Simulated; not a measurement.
**GeF2: a trial structure relaxed**

Aim: relax GeF2 from this start, structure reported for this formula (P2_12_12_1, No. 19), and see where it ends.

Method: DFT PBE, scalar-relativistic, plane waves, PAW.

**1. The starting structure**

The structure is orthorhombic, space group P2_12_12_1 (No. 19). The conventional cell has a = 4.682 Å, b = 5.158 Å, c = 8.312 Å, α = 90.00°, β = 90.00°, γ = 90.00°. Ge (site symmetry 1) has 3 F at 1.79 to 2.09 Å as nearest neighbours. F (site symmetry 1) has 1 Ge at 1.79 Å as nearest neighbours. F (site symmetry 1) is surrounded by 2 Ge at 1.90 to 2.09 Å.

Structure file:

```
Ge F
1.0
     4.68200    0.00000    0.00000
     0.00000    5.15800    0.00000
     0.00000    0.00000    8.31200
Ge F
4 8
Direct
  0.23400 0.00830 0.13110
  0.26600 0.99170 0.63110
  0.73400 0.49170 0.86890
  0.76600 0.50830 0.36890
  0.97100 0.08300 0.98200
  0.52900 0.91700 0.48200
  0.47100 0.41700 0.01800
  0.02900 0.58300 0.51800
  0.06700 0.24600 0.27900
  0.43300 0.75400 0.77900
  0.56700 0.25400 0.72100
  0.93300 0.74600 0.22100
```

**2. A first look at the start**

The input, input.yaml:

```yaml
crystal:
  lattice:
    - [4.682, 0.0, 0.0]
    - [0.0, 5.158, 0.0]
    - [0.0, 0.0, 8.312]
  atoms:
    - { symbol: Ge, position: [0.234, 0.0083, 0.1311] }
    - { symbol: Ge, position: [0.266, 0.9917, 0.6311] }
    - { symbol: Ge, position: [0.734, 0.4917, 0.8689] }
    - { symbol: Ge, position: [0.766, 0.5083, 0.3689] }
    - { symbol: F, position: [0.971, 0.083, 0.982] }
    - { symbol: F, position: [0.529, 0.917, 0.482] }
    - { symbol: F, position: [0.471, 0.417, 0.018] }
    - { symbol: F, position: [0.029, 0.583, 0.518] }
    - { symbol: F, position: [0.067, 0.246, 0.279] }
    - { symbol: F, position: [0.433, 0.754, 0.779] }
    - { symbol: F, position: [0.567, 0.254, 0.721] }
    - { symbol: F, position: [0.933, 0.746, 0.221] }
basis:
  ecutwfc: 420
kpoints:
  mp_grid: { grid: [4, 4, 2] }
hamiltonian:
  xc: pbe
scf:
  occupations: { method: gaussian, width: 0.1 }
  lower_state_search: "off"
output:
  forces: true
  stress: true
  eigenvalues: true
```

Launch:

```sh
> dft run input.yaml --threads 1 --pin off --max-ram 2560MiB --backend cpu --events-out ev --progress --plain --runs-dir out
```

What it wrote:

```text
[... 33 lines left out ...]
SCF 1 converged in 7 iterations: F = -23649.513534 eV  dr2 = 2.49e-8
SCF converged after 7 iterations
Free energy (F): -23649.513534 eV
Harris-Foulkes:  -23649.513534 eV  (|F-HF|=2.38e-8)
Internal energy: -23649.513534 eV  (E = F + TS)
E sigma→0 (E₀):  -23649.513534 eV
Fermi energy:    4.804185 eV
--- Per-component energies (eV) ---
  E_band       = -1207.896886
  E_kinetic    = 2086.988327
  E_local      = -16028.122497  (includes V_loc(G=0)·N_el)
  E_nonlocal   = 2246.401122
  E_hartree    = 6649.307832
  E_xc         = -935.972872
  E_vxc        = -1069.050429  (∫ρ·V_xc dr)
  E_paw        = -9664.128570  (= ΣΔE_a)
  E_vpaw       = -1742.741107  (= ΣTr[D̂ρ^β])
  E_aug_tail   = 0.017236  (compensation charges beyond the density's cutoff)
  E_ewald      = -8004.004113
  E_smearing   = -0.000000  (= −TS)
  E_closure    = -0.000000  (closes the sum)
  Σ components = -23649.513534   (vs F -23649.513534, Δ=0.00e0)
--- Forces (eV/Å), atoms counted from 1 ---
  atom   1  Ge     0.77622254    -0.36909989     0.39917385
  atom   2  Ge    -0.77622254     0.36909989     0.39917385
  atom   3  Ge     0.77622254     0.36909989    -0.39917385
  atom   4  Ge    -0.77622254    -0.36909989    -0.39917385
  atom   5  F     -0.61895215     0.20315230    -0.75761819
  atom   6  F      0.61895215    -0.20315230    -0.75761819
  atom   7  F     -0.61895215    -0.20315230     0.75761819
  atom   8  F      0.61895215     0.20315230     0.75761819
  atom   9  F     -0.01829216     0.12671778     0.23286214
  atom  10  F      0.01829216    -0.12671778     0.23286214
  atom  11  F     -0.01829216    -0.12671778    -0.23286214
  atom  12  F      0.01829216     0.12671778    -0.23286214
  max |Σ_I F_I| component: 3.47e-18 eV/Å
--- Stress (GPa, compression-positive) ---
        4.357422       0.000000      -0.000000
        0.000000       3.517527       0.000000
       -0.000000       0.000000       5.467835
  P = ⅓ Tr σ = 4.4476 GPa (44.476 kbar)
--- Band table (eV; the first three rows and the last of 18) ---
  k-point 0: bands = ["-21.1289", "-21.1097", "-21.0967", "-21.0862", "-21.0247", "-20.9751", "-20.7114", "-20.7038", "-20.5244", "-20.5238", "-20.5234", "-20.5222", "-20.4536", "-20.4529", "-20.4459", "-20.4438", "-20.4084", "-20.4071", "-20.4049", "-20.4015", "-20.3093", "-20.1532", "-19.4121", "-19.2385", "-19.1263", "-19.0156", "-18.9428", "-18.8651", "-6.1543", "-5.7569", "-4.3640", "-3.0550", "-2.9652", "-2.6118", "-2.5497", "-2.0779", "-1.6971", "-1.6275", "-1.2933", "-1.2230", "-1.2136", "-1.1147", "-0.9599", "-0.9068", "-0.7597", "-0.5214", "-0.3714", "-0.2654", "-0.1649", "-0.1394", "-0.1000", "-0.0680", "0.0783", "1.3725", "1.9925", "2.7347", "7.3286", "7.5771", "7.6944", "7.9755", "8.3447", "8.6660", "9.7955", "9.9369", "10.1328"]
  k-point 1: bands = ["-21.1214", "-21.1214", "-21.0914", "-21.0914", "-20.9991", "-20.9991", "-20.7058", "-20.7058", "-20.5239", "-20.5239", "-20.5229", "-20.5229", "-20.4538", "-20.4538", "-20.4447", "-20.4447", "-20.4076", "-20.4076", "-20.4027", "-20.4027", "-20.2400", "-20.2400", "-19.3113", "-19.3113", "-19.0962", "-19.0962", "-18.8849", "-18.8849", "-5.9979", "-5.9979", "-3.7596", "-3.7596", "-2.8734", "-2.8734", "-2.1355", "-2.1355", "-1.5514", "-1.5514", "-1.4283", "-1.4283", "-1.2681", "-1.2681", "-0.7306", "-0.7306", "-0.5631", "-0.5631", "-0.4381", "-0.4381", "-0.2814", "-0.2814", "-0.0870", "-0.0870", "0.7730", "0.7730", "2.4456", "2.4456", "7.3565", "7.3565", "7.9505", "7.9505", "8.9288", "8.9288", "9.3404", "9.3404", "9.9167"]
  k-point 2: bands = ["-21.1238", "-21.1110", "-21.1103", "-21.0864", "-20.9942", "-20.9495", "-20.7888", "-20.7820", "-20.5239", "-20.5229", "-20.5227", "-20.5216", "-20.4534", "-20.4524", "-20.4511", "-20.4479", "-20.4044", "-20.4039", "-20.4022", "-20.4014", "-20.1612", "-20.0009", "-19.5536", "-19.4039", "-19.0974", "-18.9693", "-18.9269", "-18.8591", "-5.9264", "-5.4970", "-4.7150", "-3.7836", "-2.8323", "-2.5695", "-2.1650", "-2.0206", "-1.7254", "-1.5330", "-1.5229", "-1.2707", "-1.2669", "-1.0288", "-0.9844", "-0.9658", "-0.6066", "-0.5144", "-0.4693", "-0.3921", "-0.2537", "-0.2492", "-0.1181", "-0.0287", "0.6327", "1.5689", "1.9709", "2.4984", "6.8754", "7.5558", "7.7338", "8.1583", "8.8386", "9.1295", "9.5577", "9.9356", "9.9933"]
  k-point 17: bands = ["-21.1126", "-21.1126", "-21.1126", "-21.1126", "-20.8955", "-20.8955", "-20.8955", "-20.8955", "-20.5227", "-20.5227", "-20.5227", "-20.5227", "-20.4516", "-20.4516", "-20.4516", "-20.4516", "-20.4020", "-20.4020", "-20.4020", "-20.4020", "-19.7731", "-19.7731", "-19.7731", "-19.7731", "-18.9480", "-18.9480", "-18.9480", "-18.9480", "-5.1623", "-5.1623", "-5.1623", "-5.1623", "-2.4517", "-2.4517", "-2.4517", "-2.4517", "-1.7511", "-1.7511", "-1.7511", "-1.7511", "-0.8137", "-0.8137", "-0.8137", "-0.8137", "-0.4597", "-0.4597", "-0.4597", "-0.4597", "-0.1396", "-0.1396", "-0.1396", "-0.1396", "2.0054", "2.0054", "2.0054", "2.0054", "7.5269", "7.5269", "7.5269", "7.5269", "8.7535", "8.7535", "8.7535", "8.7535", "10.8162"]
```

Run time: 12 s. Hardware: 1 thread of Intel Xeon Platinum 8375C at 2.90GHz (Ice Lake), shared host; peak memory 0.52 GiB.

The probe gives pressure 4.4 GPa, largest force 1.00 eV/Å, gap on this mesh 4.14 eV. Stress or forces are large, so a loose relaxation on a coarse mesh comes first.

(Part 1 of 4 ends here.)
